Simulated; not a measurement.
# SiC2N4: a listed cell, distorted in several ways, part 2 of 2

A set of self-consistent runs on SiC2N4 under moves of single atoms, swapped elements, distortions that keep the symmetry, to map its energy surface near the listed cell.

DFT PBE, scalar-relativistic, plane waves, PAW. The steps go on from the part before.

**5. A run with other settings**

The input, input.yaml:

```yaml
crystal:
  lattice:
    - [6.1885, 0.0, 0.0]
    - [0.0, 6.1885, 0.0]
    - [0.0, 0.0, 6.1885]
  atoms:
    - { symbol: Si, position: [0.0, 0.0, 0.0] }
    - { symbol: Si, position: [0.5, 0.5, 0.5] }
    - { symbol: C, position: [0.75, 0.8105962673, 0.75] }
    - { symbol: C, position: [0.75, 0.25, 0.25] }
    - { symbol: C, position: [0.25, 0.25, 0.75] }
    - { symbol: C, position: [0.25, 0.75, 0.25] }
    - { symbol: "N", position: [0.853, 0.853, 0.853] }
    - { symbol: "N", position: [0.647, 0.353, 0.353] }
    - { symbol: "N", position: [0.147, 0.147, 0.853] }
    - { symbol: "N", position: [0.353, 0.647, 0.353] }
    - { symbol: "N", position: [0.853, 0.147, 0.147] }
    - { symbol: "N", position: [0.647, 0.647, 0.647] }
    - { symbol: "N", position: [0.147, 0.853, 0.147] }
    - { symbol: "N", position: [0.353, 0.353, 0.647] }
basis:
  ecutwfc: 420
kpoints:
  mp_grid: { grid: [4, 4, 4] }
hamiltonian:
  xc: pbe
scf:
  occupations: { method: gaussian, width: 0.02 }
  max_iter: 3
output:
  forces: true
  eigenvalues: true
  stress: true
```

Command:

```sh
> dft run input.yaml --threads 2 --pin off --max-ram 2662MiB --backend cpu --events-out ev --progress --plain --runs-dir out
```

Output:

```text
Warning: RAYON_NUM_THREADS=2 ignored (pool sized by the plan → 2); use --threads N
Engine: dft, x86_64-unknown-linux-gnu
Pseudopotentials: kind: paw
Pseudopotential: Si, paw, valence charge 4, recommended cutoff 420 eV (normal), Si.paw
Pseudopotential: C, paw, valence charge 4, recommended cutoff 420 eV (normal), C.paw
Pseudopotential: N, paw, valence charge 5, recommended cutoff 420 eV (normal), N.paw
Functional definition: PBE
  parameter kappa = 0.804
  parameter beta = 0.06672455060314922
  exchange = pbe_x(kappa = kappa, mu = beta*pi^2/3)
  correlation = pbe_c(beta = beta)
Crystal: 14 atoms, lattice volume = 237.004 Å³
Basis set: ecut = 420 eV, 4625 PW (Γ), exchange–correlation on 90×90×90 points (8 copies of the dense FFT grid, shifted against one another)
Bands: 46, of which v1, the nominal top of the filled ones, is band 32 counted from 1 (31 counted from 0)
Symmetry: 2 space group operations
Space group: Cm (ITA 8), of the structure as read, at distance tolerance 6.2e-5 Å
k-points: 24 of 64 (time reversal used)
Non-local potential: Si, projectors of the file, l = 0: 2, l = 1: 2, l = 2: 2
Non-local potential: C, projectors of the file, l = 0: 2, l = 1: 2, l = 2: 1
Non-local potential: N, projectors of the file, l = 0: 2, l = 1: 2, l = 2: 1
PAW form: soft (Blöchl's): semilocal exchange-correlation on the pseudo side does not see the compensation charge
PAW one-centre angular grid: Si, 110 points (default); XC on 64 Gauss nodes
PAW one-centre angular grid: C, 110 points (default); XC on 64 Gauss nodes
PAW one-centre angular grid: N, 110 points (default); XC on 64 Gauss nodes
Initial density: superposition of atomic densities (neutral atoms: chi_scale 0, normalization atom), corrected by the library's trained network
Initial wavefunctions: pseudopotential atomic-orbital guess
Functional: x = pbe(κ = 0.804, μ = 0.2195149727645171), c = pbe(β = 0.06672455060314922)
SCF iter   1: F=—  HF=-5336.511864 eV  |F-HF|=—  |Δ(HF+E_count)|=         —  Δρ=6.94e-3  dr2=1.22e-1  ethr=1.77e-3  ⟨swp⟩=10.1  Hψ=14119  notcnv=0
preconditioner: auto → Resta (q_TF=auto, 2.193 Å⁻¹)  ε∞=2.6  [insulator: Δε(μ)=3.391 eV  Ē_g=15.496 eV  σ=0.020 eV  W_gap=1.00  n_scr=32 (ndim 8)  ℏωp=19.3 eV  f_vac=0.352  D(μ)=0.00/eV (n_scr^D=0)  ε∞_Penn≈2.6]
SCF iter   2: F=—  HF=-5336.510518 eV  |F-HF|=—  |Δ(HF+E_count)|=   1.35e-3  Δρ=3.64e-3  dr2=1.94e-2  ethr=1.90e-4  ⟨swp⟩=7.8  Hψ=7831  notcnv=0
SCF iter   3: F=—  HF=-5336.514993 eV  |F-HF|=—  |Δ(HF+E_count)|=   4.48e-3  Δρ=1.54e-3  dr2=5.64e-3  ethr=3.02e-5  ⟨swp⟩=6.4  Hψ=7085  notcnv=0
Error: did not converge after 3 iterations: dr2 = 5.64e-3 (threshold 1.00e-7), under the density mixer `msr1`, which `scf.mixing.algorithm: auto` chose by the deck's other keys (type `scf.mixing.algorithm: msr1` to keep it); raise `scf.max_iter`, which need not help a stalled SCF, or adjust the mixing (`scf.mixing`) or, under a smearing, its width (`scf.occupations.width`, in either direction: another width is another result); this SCF holds its density and magnetisation to the symmetry operations that it keeps, and cannot end on a state that breaks one of them: if the state sought breaks one, re-run with `crystal.symmetry.detect: false`, without `crystal.symmetry.time_reversal: true`, on a non-collinear deck whose state breaks time reversal, with `crystal.symmetry.time_reversal: false` beside it (there exact exchange or a DFT+U term alone can polarise the run; a magnetic state wants starting moments), where the deck allows it (that run may end on another state, and need not converge either); this run sums exchange and correlation on more points than the dense box has (`basis.xc_grid`), where a deck that converges on the dense box may not converge: try another level (where the key is left out runs that use forces, runs that use the stress, dielectric runs by a finite field, finite-displacement phonons, runs of phonons.displacement_patterns under a GGA or a meta-GGA, phonons by method: dfpt, dielectric runs by the response, runs on support functions, runs on PAW files under a meta-GGA or a hybrid on one, runs at kind: all_electron or under a hybrid on a GGA, runs under a text's formulas of a gradient, and runs on PAW files that evaluate rPW86 or Becke's exchange or LYP's correlation can take a finer level, which can go by the root key accuracy; a number is taken as typed), or, where it is served, `1`, the dense box, on which forces and the stress change with where the atoms sit on the grid; a lower level also moves a field's Born charges, by the response (dielectric, § Limitations, in the input reference) or by a finite field; under a meta-GGA, try another mixer (`scf.mixing.algorithm: anderson` or `broyden`); mind that the stability of the state on which such a run converges can go unchecked at the default of `scf.lower_state_search`; see `basis.xc_grid`, Limitations — the other mixer that `auto` picks from is left to try (`scf.mixing.algorithm: broyden`); it can need more iterations, either can converge an SCF that the other leaves open, and the two can end on different states; the input reference at `scf.mixing.algorithm` says more, and from which start to try it
```

Wall time 6.2 s (2 threads of an x86-64 CPU, shared host); peak memory 0.53 GiB.

Convergence of the two runs. The quantity is the density residual dr2, in eV.

```
cycle  this run   step 4
    1     0.122    0.117
    2    0.0194   0.0197
    3   0.00564  0.00576
    4         -   5.4e-4
    5         -   8.4e-5
    6         -   2.5e-5
    7         -   9.7e-7
    8         -   1.1e-7
    9         -   8.7e-9
```

**6. Diagnosis**

The SCF did not converge in 3 cycles. The density residual dr2 fell from 0.122 to 0.00564 eV (threshold 1.0e-7) and was still falling. Its last energy is not a result.

In the input, scf.max_iter is 3. The run was allowed too few self-consistency cycles to reach its threshold.

Remedy: delete scf.max_iter (the default then holds).

**7. A change within the space group**

What differs from the listed cell: strain xx, yy, zz, yz, xz, xy = +4.9, +4.9, +4.9, +0.0, +0.0, +0.0 %; atoms moved by 0.06 Å root mean square, at most 0.08 Å.

The input, input.yaml:

```yaml
crystal:
  lattice:
    - [6.488704135, 0.0, 0.0]
    - [0.0, 6.488704135, 0.0]
    - [0.0, 0.0, 6.488704135]
  atoms:
    - { symbol: Si, position: [0.0, 0.0, 0.0] }
    - { symbol: Si, position: [0.5, 0.5, 0.5] }
    - { symbol: C, position: [0.75, 0.75, 0.75] }
    - { symbol: C, position: [0.75, 0.25, 0.25] }
    - { symbol: C, position: [0.25, 0.25, 0.75] }
    - { symbol: C, position: [0.25, 0.75, 0.25] }
    - { symbol: "N", position: [0.8455950138, 0.8455950138, 0.8455950138] }
    - { symbol: "N", position: [0.6544049862, 0.3455950138, 0.3455950138] }
    - { symbol: "N", position: [0.1544049862, 0.1544049862, 0.8455950138] }
    - { symbol: "N", position: [0.3455950138, 0.6544049862, 0.3455950138] }
    - { symbol: "N", position: [0.8455950138, 0.1544049862, 0.1544049862] }
    - { symbol: "N", position: [0.6544049862, 0.6544049862, 0.6544049862] }
    - { symbol: "N", position: [0.1544049862, 0.8455950138, 0.1544049862] }
    - { symbol: "N", position: [0.3455950138, 0.3455950138, 0.6544049862] }
basis:
  ecutwfc: 420
kpoints:
  mp_grid: { grid: [4, 4, 4] }
hamiltonian:
  xc: pbe
scf:
  occupations: { method: gaussian, width: 0.02 }
output:
  forces: true
  stress: true
  eigenvalues: true
```

Command:

```sh
> dft run input.yaml --threads 2 --pin off --max-ram 2662MiB --backend cpu --events-out ev --progress --plain --runs-dir out
```

Output, shortened:

```text
Warning: RAYON_NUM_THREADS=2 ignored (pool sized by the plan → 2); use --threads N
[...]
Pseudopotentials: kind: paw
Pseudopotential: Si, paw, valence charge 4, recommended cutoff 420 eV (normal), Si.paw
Pseudopotential: C, paw, valence charge 4, recommended cutoff 420 eV (normal), C.paw
Pseudopotential: N, paw, valence charge 5, recommended cutoff 420 eV (normal), N.paw
Functional definition: PBE
[...]
Crystal: 14 atoms, lattice volume = 273.196 Å³
Basis set: ecut = 420 eV, 5377 PW (Γ), exchange–correlation on 90×90×90 points (8 copies of the dense FFT grid, shifted against one another)
Bands: 46, of which v1, the nominal top of the filled ones, is band 32 counted from 1 (31 counted from 0)
Symmetry: 48 space group operations
Space group: Pn-3m (ITA 224), of the structure as read, at distance tolerance 6.5e-5 Å
k-points: 10 of 64
[...]
SCF iter   6: F=-5340.146017 eV  HF=-5340.146017 eV  |F-HF|=2.68e-8  |Δ(HF+E_count)|=   1.94e-6  Δρ=4.94e-6  dr2=7.79e-8  ethr=1.56e-10  ⟨swp⟩=9.7  Hψ=2336  notcnv=0
[...]
SCF converged after 6 iterations
Free energy (F): -5340.146017 eV
[...]
E sigma→0 (E₀):  -5340.146017 eV
Fermi energy:    1.899698 eV
[...]
--- Forces (eV/Å), atoms counted from 1 ---
  atom   1  Si     0.00000000    -0.00000000     0.00000000
  atom   2  Si     0.00000000     0.00000000    -0.00000000
  atom   3  C      0.00000000     0.00000000    -0.00000000
  atom   4  C     -0.00000000     0.00000000     0.00000000
  atom   5  C      0.00000000    -0.00000000     0.00000000
  atom   6  C      0.00000000    -0.00000000    -0.00000000
  atom   7  N     12.33895408    12.33895408    12.33895408
  atom   8  N    -12.33895408    12.33895408    12.33895408
[...]
--- Stress (GPa, compression-positive) ---
       29.440886       0.000000       0.000000
        0.000000      29.440886       0.000000
        0.000000       0.000000      29.440886
  P = ⅓ Tr σ = 29.4409 GPa (294.409 kbar)
--- Band table (eV; the first three rows and the last of 10) ---
[...]
```

Wall time 2.2 s (2 threads of an x86-64 CPU, shared host); peak memory 0.58 GiB.

**8. Results**

The summary covers parts 1 to 2.

```
step                                               case  energy (meV/atom)  pressure (GPa)  largest force (eV/Å)  gap on the mesh (eV)
                               listed cell, run earlier                  0            43.2                  8.96                  4.22
   3  substitution of an element, cell strained: C → Pb                n/a           206.5                133.08                  0.00
   4                                     one atom moved             +412.0            47.3                 61.71                  3.27
   7                    a change within the space group             +152.8            29.4                 21.37                  4.40
```

Energies are counted from the listed cell, with the smearing taken to zero. Other atoms or functionals have another zero of energy (n/a). A gap of 0.00 means none on the mesh at this level.

What this shows: The listed cell carries 43.2 GPa and forces up to 8.96 eV/Å at this level, so it is not this functional's equilibrium. The comparable points lie above the listed cell. The costliest is step 4, at 412 meV/atom. Among the distorted cells of the listed formula and level the largest force, 61.71 eV/Å, acts on C3 in step 4. Among the distorted cells of the listed formula and level the gap runs from 3.27 eV to 4.40 eV. These runs have no spin-orbit coupling; with Pb it would split and shift bands. Where forces pass 15 eV/Å atoms stand far too close, the PAW spheres overlap strongly and those numbers are rough.

These are semilocal Kohn-Sham gaps, which aren't the measured quantity. 
